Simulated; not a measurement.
# CH7NSn: single points with varied inputs

Aim: run CH7NSn under a spread of inputs, and see what each costs and gives.

Program: an electronic-structure code, Gaussian basis. Level of theory: the settings change from run to run. These are calculated values, not measurements.

### 1 The geometry

The geometry comes from an earlier relaxation with PBE0-D4 in a triple-zeta def2 set; it is a stationary point, not always the lowest conformer. Sn takes a core potential in def2 sets; no spin-orbit term is included.

SMILES `N[CH2][SnH3]`, 10 atoms, charge 0, spin multiplicity 1.

Atoms are counted from 1 here; the program's logs count them from 0.

Bond lengths: N1–C2 1.455 Å, N1–H4 1.012 Å, N1–H5 1.013 Å, C2–Sn3 2.157 Å, C2–H6 1.093 Å, C2–H7 1.099 Å, Sn3–H8 1.712 Å, Sn3–H9 1.712 Å, Sn3–H10 1.706 Å. Angles: C2–N1–H4 111.2°, C2–N1–H5 111.2°, H4–N1–H5 107.0°, N1–C2–Sn3 109.3°, N1–C2–H6 109.1°, N1–C2–H7 115.5°, Sn3–C2–H6 106.3°, Sn3–C2–H7 109.2°, H6–C2–H7 107.1°, C2–Sn3–H8 108.1°, C2–Sn3–H9 110.9°, C2–Sn3–H10 110.5°, H8–Sn3–H9 108.8°, H8–Sn3–H10 109.1°, H9–Sn3–H10 109.4°.

Geometry (Å):

```
N    -0.7043    0.2287   -1.4114
C    -0.3300    0.7488   -0.1055
Sn    0.8911   -0.7050    0.9182
H    -1.3002   -0.5844   -1.3250
H    -1.2190    0.9182   -1.9464
H     0.2963    1.6341   -0.2398
H    -1.1665    1.0396    0.5447
H     0.1123   -2.2259    0.8097
H     1.0732   -0.2938    2.5696
H     2.4299   -0.8114    0.1890
```

### 2 wB97M-V/def2-SVP

Set apart from the defaults: atoms shaken by 0.15 Å.

in.yaml

```yaml
crystal:
  periodic: [false, false, false]
  atoms:
    - {symbol: N, position_ang: [-0.659594, 0.455471, -1.423178]}
    - {symbol: C, position_ang: [-0.171112, 0.807218, 0.048238]}
    - {symbol: Sn, position_ang: [1.120933, -0.622912, 0.962174]}
    - {symbol: H, position_ang: [-1.413285, -0.560292, -1.370542]}
    - {symbol: H, position_ang: [-1.210309, 1.254966, -1.541955]}
    - {symbol: H, position_ang: [0.401739, 1.778610, -0.242564]}
    - {symbol: H, position_ang: [-1.033287, 1.227556, 0.727021]}
    - {symbol: H, position_ang: [0.161646, -2.212894, 0.872569]}
    - {symbol: H, position_ang: [1.085161, -0.171346, 2.548358]}
    - {symbol: H, position_ang: [2.568704, -0.696786, 0.142285]}
basis:
  gaussian: {orbitals: def2-SVP}
hamiltonian: {xc: {name: wB97M-V}}
output: {forces: true}
```

Run with:

```sh
> dft run in.yaml --threads 2 --pin off --events-out ev --progress --plain --max-ram 4352MiB
```

Output:

```text
Functional definition: wB97M-V
  name "wB97M-V"
  cite "Mardirossian & Head-Gordon, J. Chem. Phys. 144, 214110 (2016) doi:10.1063/1.4952647"
  cite "Becke, J. Chem. Phys. 107, 8554 (1997) doi:10.1063/1.475007"
  cite "Vydrov & Van Voorhis, J. Chem. Phys. 133, 244103 (2010) doi:10.1063/1.3521275"
  # Of w^i u^j: cxij and so on, Table III.
  parameter omega = 0.3/bohr
  parameter cx = 0.15
  parameter cx01 = 1.007
  parameter cx10 = 0.259
  parameter css00 = 0.443
  parameter css04 = -1.437
  parameter css10 = -4.535
  parameter css20 = -3.390
  parameter css43 = 4.278
  parameter cos00 = 1.000
  parameter cos10 = 1.358
  parameter cos20 = 2.924
  parameter cos21 = -8.812
  parameter cos60 = -1.390
  parameter cos61 = 9.142
  parameter b = 6.0
  parameter c = 0.01
  gx(w, u) = 1 - cx + cx01*u + cx10*w
  gss(w, u) = css00 + css04*u^4 + css10*w + css20*w^2 + css43*w^4*u^3
  gos(w, u) = cos00 + cos10*w + (cos20 + cos21*u)*w^2 + (cos60 + cos61*u)*w^6
  exchange = spin_sum(e_x_unif_sr(omega)*gx(b97_w, b97_u_x)) + cx*exact_x_sr(omega) + exact_x_lr(omega)
  correlation = spin_sum(e_c_pw_mod_same_spin*gss(b97_w, b97_u_same))
      + integral(e_c_pw_mod_opposite_spin*gos(b97_w_opposite, b97_u_opposite)) + vv10(b, c)
998 factors; integrals over basis functions are off by at most 1.1e-3 eV
283 factors; integrals over basis functions are off by at most 8.9e-6 eV
mean field evaluation 1: about -8461.3776 eV, gradient 3.6e1 eV
mean field evaluation 2: about -8461.8494 eV, gradient 3.5e1 eV
mean field evaluation 4: about -8464.4792 eV, gradient 1.3e0 eV
mean field evaluation 8: about -8464.5641 eV, gradient 1.7e-2 eV
mean field evaluation 16: about -8464.5641 eV, gradient 6.9e-5 eV
mean field -8464.56409447 eV, -311.0669929842 hartree, gradient 6.9e-5 eV, S^2 0.000000; 0 other end points of the search recorded, 0 dependent functions left out
the calculation of the forces begins
reference -8464.56414273 eV, -311.0669947576 hartree; 21, 21 occupied and 68, 68 virtual orbitals, 998 factors
Total energy: -8464.56414273 eV, -311.0669947576 hartree
Atom 0 at    -0.659594     0.455471    -1.423178 Å, force    -0.522671    -5.229977     3.203223 eV/Å
Atom 1 at    -0.171112     0.807218     0.048238 Å, force    -1.167579     2.245896    -2.317690 eV/Å
Atom 2 at     1.120933    -0.622912     0.962174 Å, force    -1.837729    -1.422458    -0.672690 eV/Å
Atom 3 at    -1.413285    -0.560292    -1.370542 Å, force     2.708340     4.365675    -0.100794 eV/Å
Atom 4 at    -1.210309     1.254966    -1.541955 Å, force    -1.880198     1.259886    -1.015045 eV/Å
Atom 5 at     0.401739     1.778610    -0.242564 Å, force    -0.408585    -1.420504     0.950252 eV/Å
Atom 6 at    -1.033287     1.227556     0.727021 Å, force     1.314821    -1.090574    -0.893885 eV/Å
Atom 7 at     0.161646    -2.212894     0.872569 Å, force     0.950897     1.227803     0.016051 eV/Å
Atom 8 at     1.085161    -0.171346     2.548358 Å, force     0.366425     0.148453     0.909500 eV/Å
Atom 9 at     2.568704    -0.696786     0.142285 Å, force     0.476279    -0.084200    -0.078922 eV/Å
Dipole moment:    -0.106625     0.165656     0.180269 e Å
```

Wall time 6.5 s (2 threads of Arm Neoverse V2, shared host); peak memory 0.25 GiB.

Largest force 6.155 eV/Å, dipole 1.28 D.

### 3 wPBEh/def2-TZVP

Set apart from the defaults: finite nuclei, the search for lower states set to off.

in.yaml

```yaml
crystal:
  periodic: [false, false, false]
  atoms:
    - {symbol: N, position_ang: [-0.704267, 0.228672, -1.411401]}
    - {symbol: C, position_ang: [-0.329967, 0.748837, -0.105474]}
    - {symbol: Sn, position_ang: [0.891116, -0.705018, 0.918223]}
    - {symbol: H, position_ang: [-1.300212, -0.584412, -1.324952]}
    - {symbol: H, position_ang: [-1.219049, 0.918164, -1.946411]}
    - {symbol: H, position_ang: [0.296343, 1.634081, -0.239822]}
    - {symbol: H, position_ang: [-1.166504, 1.039616, 0.544654]}
    - {symbol: H, position_ang: [0.112264, -2.225911, 0.809673]}
    - {symbol: H, position_ang: [1.073242, -0.293767, 2.569646]}
    - {symbol: H, position_ang: [2.429933, -0.811361, 0.188963]}
basis:
  gaussian: {orbitals: def2-TZVP, nuclear_model: gaussian}
hamiltonian: {xc: {name: wPBEh}}
scf: {lower_state_search: off}
```

Launched as before.

Output:

```text
Functional definition: wPBEh
  name "wPBEh"
  cite "Heyd, Scuseria & Ernzerhof, J. Chem. Phys. 118, 8207 (2003) doi:10.1063/1.1564060"
  cite "Krukau, Vydrov, Izmaylov & Scuseria, J. Chem. Phys. 125, 224106 (2006) doi:10.1063/1.2404663"
  cite "Heyd & Scuseria, J. Chem. Phys. 120, 7274 (2004) doi:10.1063/1.1668634"
  cite "Ernzerhof & Perdew, J. Chem. Phys. 109, 3313 (1998) doi:10.1063/1.476928"
  cite "Perdew, Burke & Ernzerhof, Phys. Rev. Lett. 77, 3865 (1996) doi:10.1103/PhysRevLett.77.3865"
  parent pbe
  parameter a = 0.25
  parameter omega = 0.11/bohr
  exchange = wpbe_x - a*pbe_x_sr(omega) + a*exact_x_sr(omega)
  correlation = pbe_c
these checks for a lower state are left out or cut short: stability, starts, cluster_reference, orbital_swaps, neighbouring_geometries, increment
1104 factors; their error is unknown
87 factors; integrals over basis functions are off by at most 4.4e-7 eV
mean field evaluation 1: about -8461.4642 eV, gradient 6.2e1 eV
mean field evaluation 2: about -8447.0568 eV, gradient 9.6e1 eV
mean field evaluation 4: about -8469.7114 eV, gradient 3.2e0 eV
mean field evaluation 8: about -8469.7989 eV, gradient 3.8e-1 eV
mean field evaluation 16: about -8469.7991 eV, gradient 1.3e-5 eV
mean field -8469.79913232 eV, -311.2593770766 hartree, gradient 2.9e-6 eV, S^2 0.000000; 0 other end points of the search recorded, 0 dependent functions left out
reference -8469.79918372 eV, -311.2593789658 hartree; 21, 21 occupied and 133, 133 virtual orbitals, 1104 factors
Total energy: -8469.79918372 eV, -311.2593789658 hartree
Checks for a lower state left out: stability, starts, cluster_reference, orbital_swaps, neighbouring_geometries, increment
```

Wall time 1.3 s (2 threads of Arm Neoverse V2, shared host).

### 4 SPW92/def2-mTZVP

This run has high accuracy.

in.yaml, as its differences from that of step 3:

```diff
@@ -14,4 +14,5 @@
 basis:
-  gaussian: {orbitals: def2-TZVP, nuclear_model: gaussian}
-hamiltonian: {xc: {name: wPBEh}}
-scf: {lower_state_search: off}
+  gaussian: {orbitals: def2-mTZVP}
+hamiltonian: {xc: {name: SPW92}}
+accuracy: high
+output: {forces: true}
```

Same command.

Output:

```text
Functional definition: SPW92
  name "SPW92"
  cite "Dirac, Proc. Camb. Phil. Soc. 26, 376 (1930) doi:10.1017/S0305004100016108"
  cite "Slater, Phys. Rev. 81, 385 (1951) doi:10.1103/PhysRev.81.385"
  cite "Perdew & Wang, Phys. Rev. B 45, 13244 (1992) doi:10.1103/PhysRevB.45.13244"
  exchange = slater_x
  correlation = pw_c
2111 factors; integrals over basis functions are off by at most 3.7e-9 eV
mean field evaluation 1: about -8426.3378 eV, gradient 7.8e1 eV
mean field evaluation 2: about -8329.7707 eV, gradient 1.7e2 eV
mean field evaluation 4: about -8438.9825 eV, gradient 1.2e1 eV
mean field evaluation 8: about -8439.3173 eV, gradient 2.8e-1 eV
mean field evaluation 16: about -8439.3175 eV, gradient 3.2e-5 eV
mean field -8439.31754811 eV, -310.1391995183 hartree, gradient 3.8e-8 eV, S^2 0.000000; 0 other end points of the search recorded, 0 dependent functions left out
the calculation of the forces begins
reference -8439.31755288 eV, -310.1391996936 hartree; 21, 21 occupied and 74, 74 virtual orbitals, 2111 factors
Total energy: -8439.31755288 eV, -310.1391996936 hartree
Atom 0 at    -0.704267     0.228672    -1.411401 Å, force     0.624968     0.121804     0.497764 eV/Å
Atom 1 at    -0.329967     0.748837    -0.105474 Å, force     0.006485    -0.445982    -0.389338 eV/Å
Atom 2 at     0.891116    -0.705018     0.918223 Å, force    -0.094539     0.153774    -0.104383 eV/Å
Atom 3 at    -1.300212    -0.584412    -1.324952 Å, force    -0.303289    -0.481702     0.057724 eV/Å
Atom 4 at    -1.219049     0.918164    -1.946411 Å, force    -0.231672     0.402289    -0.320568 eV/Å
Atom 5 at     0.296343     1.634081    -0.239822 Å, force     0.194804     0.246773    -0.022950 eV/Å
Atom 6 at    -1.166504     1.039616     0.544654 Å, force    -0.233281     0.078095     0.243379 eV/Å
Atom 7 at     0.112264    -2.225911     0.809673 Å, force    -0.045420    -0.074316    -0.012212 eV/Å
Atom 8 at     1.073242    -0.293767     2.569646 Å, force     0.006736     0.009848     0.093834 eV/Å
Atom 9 at     2.429933    -0.811361     0.188963 Å, force     0.075207    -0.010581    -0.043248 eV/Å
Dipole moment:    -0.337094     0.190805     0.001033 e Å
```

Wall time 3.7 s (2 threads of Arm Neoverse V2, shared host); peak memory 0.25 GiB.

Largest force 0.808 eV/Å, dipole 1.86 D.

### 5 wPBEh/def2-TZVPP

Set apart from the defaults: atoms shaken by 0.03 Å.

in.yaml

```yaml
crystal:
  periodic: [false, false, false]
  atoms:
    - {symbol: N, position_ang: [-0.664836, 0.279123, -1.411197]}
    - {symbol: C, position_ang: [-0.330433, 0.746094, -0.081893]}
    - {symbol: Sn, position_ang: [0.914927, -0.683992, 0.955680]}
    - {symbol: H, position_ang: [-1.292753, -0.547448, -1.322860]}
    - {symbol: H, position_ang: [-1.234787, 0.940897, -1.888415]}
    - {symbol: H, position_ang: [0.296809, 1.615352, -0.265446]}
    - {symbol: H, position_ang: [-1.190960, 1.053321, 0.519558]}
    - {symbol: H, position_ang: [0.151557, -2.289646, 0.778781]}
    - {symbol: H, position_ang: [1.067524, -0.311003, 2.556170]}
    - {symbol: H, position_ang: [2.452868, -0.791844, 0.198585]}
basis:
  gaussian: {orbitals: def2-TZVPP}
hamiltonian: {xc: {name: wPBEh}}
output: {forces: true}
```

The command is unchanged.

Output:

```text
Functional definition: wPBEh
  name "wPBEh"
  cite "Heyd, Scuseria & Ernzerhof, J. Chem. Phys. 118, 8207 (2003) doi:10.1063/1.1564060"
  cite "Krukau, Vydrov, Izmaylov & Scuseria, J. Chem. Phys. 125, 224106 (2006) doi:10.1063/1.2404663"
  cite "Heyd & Scuseria, J. Chem. Phys. 120, 7274 (2004) doi:10.1063/1.1668634"
  cite "Ernzerhof & Perdew, J. Chem. Phys. 109, 3313 (1998) doi:10.1063/1.476928"
  cite "Perdew, Burke & Ernzerhof, Phys. Rev. Lett. 77, 3865 (1996) doi:10.1103/PhysRevLett.77.3865"
  parent pbe
  parameter a = 0.25
  parameter omega = 0.11/bohr
  exchange = wpbe_x - a*pbe_x_sr(omega) + a*exact_x_sr(omega)
  correlation = pbe_c
1209 factors; their error is unknown
116 factors; integrals over basis functions are off by at most 5.0e-7 eV
mean field evaluation 1: about -8461.2684 eV, gradient 6.2e1 eV
mean field evaluation 2: about -8446.6296 eV, gradient 9.7e1 eV
mean field evaluation 4: about -8469.6536 eV, gradient 3.2e0 eV
mean field evaluation 8: about -8469.7432 eV, gradient 4.3e-1 eV
mean field evaluation 16: about -8469.7434 eV, gradient 4.3e-5 eV
mean field -8469.74339233 eV, -311.2573286700 hartree, gradient 4.3e-5 eV, S^2 0.000000; 0 other end points of the search recorded, 0 dependent functions left out
the calculation of the forces begins
reference -8469.74344303 eV, -311.2573305332 hartree; 21, 21 occupied and 189, 189 virtual orbitals, 1209 factors
Total energy: -8469.74344303 eV, -311.2573305332 hartree
Atom 0 at    -0.664836     0.279123    -1.411197 Å, force    -0.825376    -2.184634     0.305334 eV/Å
Atom 1 at    -0.330433     0.746094    -0.081893 Å, force     0.258056     0.400293    -0.307833 eV/Å
Atom 2 at     0.914927    -0.683992     0.955680 Å, force    -0.416798    -1.005356    -1.148527 eV/Å
Atom 3 at    -1.292753    -0.547448    -1.322860 Å, force     0.799124     0.703796    -0.234134 eV/Å
Atom 4 at    -1.234787     0.940897    -1.888415 Å, force    -0.308642     0.777552    -0.415898 eV/Å
Atom 5 at     0.296809     1.615352    -0.265446 Å, force     0.125102     0.284746     0.480027 eV/Å
Atom 6 at    -1.190960     1.053321     0.519558 Å, force     0.057264     0.003460     0.212743 eV/Å
Atom 7 at     0.151557    -2.289646     0.778781 Å, force     0.324463     0.756576     0.131461 eV/Å
Atom 8 at     1.067524    -0.311003     2.556170 Å, force     0.092455     0.200799     0.890452 eV/Å
Atom 9 at     2.452868    -0.791844     0.198585 Å, force    -0.105650     0.062768     0.086375 eV/Å
Dipole moment:    -0.302486     0.219966     0.062194 e Å
```

Run time: 4.7 s. Hardware: 2 threads of Arm Neoverse V2, shared host; peak memory 0.49 GiB.

Largest force 2.355 eV/Å, dipole 1.82 D.

### 6 rPW86-PBE/def2-SVP

This run has charge -1, multiplicity 2, density fitting with def2-universal-jkfit, D4 dispersion, relativity set to scalar, the search for lower states set to off.

in.yaml

```yaml
crystal:
  periodic: [false, false, false]
  atoms:
    - {symbol: N, position_ang: [-0.704267, 0.228672, -1.411401]}
    - {symbol: C, position_ang: [-0.329967, 0.748837, -0.105474]}
    - {symbol: Sn, position_ang: [0.891116, -0.705018, 0.918223]}
    - {symbol: H, position_ang: [-1.300212, -0.584412, -1.324952]}
    - {symbol: H, position_ang: [-1.219049, 0.918164, -1.946411]}
    - {symbol: H, position_ang: [0.296343, 1.634081, -0.239822]}
    - {symbol: H, position_ang: [-1.166504, 1.039616, 0.544654]}
    - {symbol: H, position_ang: [0.112264, -2.225911, 0.809673]}
    - {symbol: H, position_ang: [1.073242, -0.293767, 2.569646]}
    - {symbol: H, position_ang: [2.429933, -0.811361, 0.188963]}
basis:
  gaussian: {orbitals: def2-SVP, fitting: {mean_field: def2-universal-jkfit}}
total_charge: -1
magnetization: {spin_polarized: true, initial_magnetization: 1}
hamiltonian: {xc: {name: rPW86-PBE}, dispersion: d4, pseudopotentials: {relativity: scalar}}
scf: {lower_state_search: off}
```

Same command.

Output:

```text
Functional definition: rPW86-PBE
  name "rPW86-PBE"
  cite "Murray, Lee & Langreth, J. Chem. Theory Comput. 5, 2754 (2009) doi:10.1021/ct900365q"
  cite "Perdew, Burke & Ernzerhof, Phys. Rev. Lett. 77, 3865 (1996) doi:10.1103/PhysRevLett.77.3865"
  parent pbe
  exchange = rpw86_x
  correlation = pbe_c
these checks for a lower state are left out or cut short: stability, starts, cluster_reference, orbital_swaps, neighbouring_geometries, increment
496 factors; integrals over basis functions are off by at most 3.6e-1 eV
mean field evaluation 1: about -8475.0113 eV, gradient 2.6e1 eV
mean field evaluation 2: about -8473.0991 eV, gradient 3.3e1 eV
mean field evaluation 4: about -8479.7959 eV, gradient 3.6e0 eV
mean field evaluation 8: about -8479.8791 eV, gradient 1.6e-1 eV
mean field evaluation 16: about -8479.8793 eV, gradient 1.2e-4 eV
mean field -8479.87931897 eV, -311.6298171034 hartree, gradient 4.0e-6 eV, S^2 0.751245; 0 other end points of the search recorded, 0 dependent functions left out
reference -8479.87944047 eV, -311.6298215687 hartree; 22, 21 occupied and 67, 68 virtual orbitals, 496 factors
Total energy: -8480.11962478 eV, -311.6386481791 hartree
Relativity: scalar
Checks for a lower state left out: stability, starts, cluster_reference, orbital_swaps, neighbouring_geometries, increment
```

Run time: 2.5 s. Hardware: 2 threads of Arm Neoverse V2, shared host.

⟨S²⟩ 0.751.

### 7 RPBE/STO-3G

Set apart from the defaults: D3(BJ) dispersion.

in.yaml, as its differences from that of step 6:

```diff
@@ -14,6 +14,3 @@
 basis:
-  gaussian: {orbitals: def2-SVP, fitting: {mean_field: def2-universal-jkfit}}
-total_charge: -1
-magnetization: {spin_polarized: true, initial_magnetization: 1}
-hamiltonian: {xc: {name: rPW86-PBE}, dispersion: d4, pseudopotentials: {relativity: scalar}}
-scf: {lower_state_search: off}
+  gaussian: {orbitals: STO-3G}
+hamiltonian: {xc: {name: RPBE}, dispersion: d3bj}
```

Launched as before.

Output:

```text
Functional definition: RPBE
  name "RPBE"
  cite "Hammer, Hansen & Nørskov, Phys. Rev. B 59, 7413 (1999) doi:10.1103/PhysRevB.59.7413"
  cite "Perdew, Burke & Ernzerhof, Phys. Rev. Lett. 77, 3865 (1996) doi:10.1103/PhysRevLett.77.3865"
  parameter kappa = 0.804
  parameter beta = 0.06672455060314922
  exchange = rpbe_x(kappa = kappa, mu = beta*pi^2/3)
  correlation = pbe_c(beta = beta)
601 factors; integrals over basis functions are off by at most 3.4e-5 eV
mean field evaluation 1: about -164925.5704 eV, gradient 1.6e1 eV
mean field evaluation 2: about -164925.8070 eV, gradient 1.4e1 eV
mean field evaluation 4: about -164926.5110 eV, gradient 3.4e-1 eV
mean field evaluation 8: about -164926.3806 eV, gradient 5.2e-2 eV
mean field -164926.38056315 eV, -6060.9326945800 hartree, gradient 5.4e-5 eV, S^2 0.000000; 0 other end points of the search recorded, 0 dependent functions left out
reference -164926.38058629 eV, -6060.9326954303 hartree; 35, 35 occupied and 9, 9 virtual orbitals, 601 factors
Total energy: -164927.44406367 eV, -6060.9717775031 hartree
```

Run time: 0.65 s. Hardware: 2 threads of Arm Neoverse V2, shared host.

### 8 CCSD(T)/def2-mTZVP

Set apart from the defaults: correlated electrons set to outside_noble_gas.

in.yaml, as its differences from that of step 7:

```diff
@@ -14,3 +14,4 @@
 basis:
-  gaussian: {orbitals: STO-3G}
-hamiltonian: {xc: {name: RPBE}, dispersion: d3bj}
+  gaussian: {orbitals: def2-mTZVP}
+hamiltonian: {xc: {name: HF}}
+correlation: {method: ccsd_t, electrons: outside_noble_gas}
```

Launched as before.

Output:

```text
Functional definition: HF
  name "HF"
  cite "Fock, Z. Phys. 61, 126 (1930) doi:10.1007/BF01340294"
  parent pbe
  exchange = exact_x
  correlation = 0
1018 factors; integrals over basis functions are off by at most 1.1e-3 eV
mean field evaluation 1: about -8424.9517 eV, gradient 3.3e1 eV
mean field evaluation 2: about -8424.9531 eV, gradient 3.3e1 eV
mean field evaluation 4: about -8427.6373 eV, gradient 2.9e0 eV
mean field evaluation 8: about -8427.6702 eV, gradient 1.4e-1 eV
mean field evaluation 16: about -8427.6694 eV, gradient 3.5e-1 eV
mean field -8427.67024721 eV, -309.7111691050 hartree, gradient 2.0e-6 eV, S^2 0.000000; 0 other end points of the search recorded, 0 dependent functions left out
11 core orbitals not correlated: weight in the atoms' cores, before any rotation towards them, 0.993 or more for the frozen orbitals, at most 0.005 for the correlated occupied ones
reference -8427.67024721 eV, -309.7111691050 hartree; 10, 10 occupied and 74, 74 virtual orbitals, 1018 factors
second order -10.60884452 eV of doubles, -0.00000000 eV of singles
cycle   1  -11.26556412 eV  change   -6.6e-1 eV  update   8.4e-2
cycle   2  -11.70756070 eV  change   -4.4e-1 eV  update   2.9e-2
cycle   3  -11.76237100 eV  change   -5.5e-2 eV  update   9.8e-3
cycle   4  -11.76005722 eV  change    2.3e-3 eV  update   2.6e-3
cycle   5  -11.76034792 eV  change   -2.9e-4 eV  update   8.6e-4
cycle   6  -11.76024277 eV  change    1.1e-4 eV  update   2.7e-4
cycle   7  -11.76015567 eV  change    8.7e-5 eV  update   9.5e-5
cycle   8  -11.76016139 eV  change   -5.7e-6 eV  update   3.9e-5
cycle   9  -11.76016512 eV  change   -3.7e-6 eV  update   1.5e-5
perturbative correction -0.36675302 eV, -0.0134779251 hartree
Total energy: -8439.79716536 eV, -310.1568251269 hartree
```

It took 2.6 s on 2 threads of Arm Neoverse V2, shared host; peak memory 0.34 GiB.

T1 0.012.

(Part 1 of 2 ends here.)
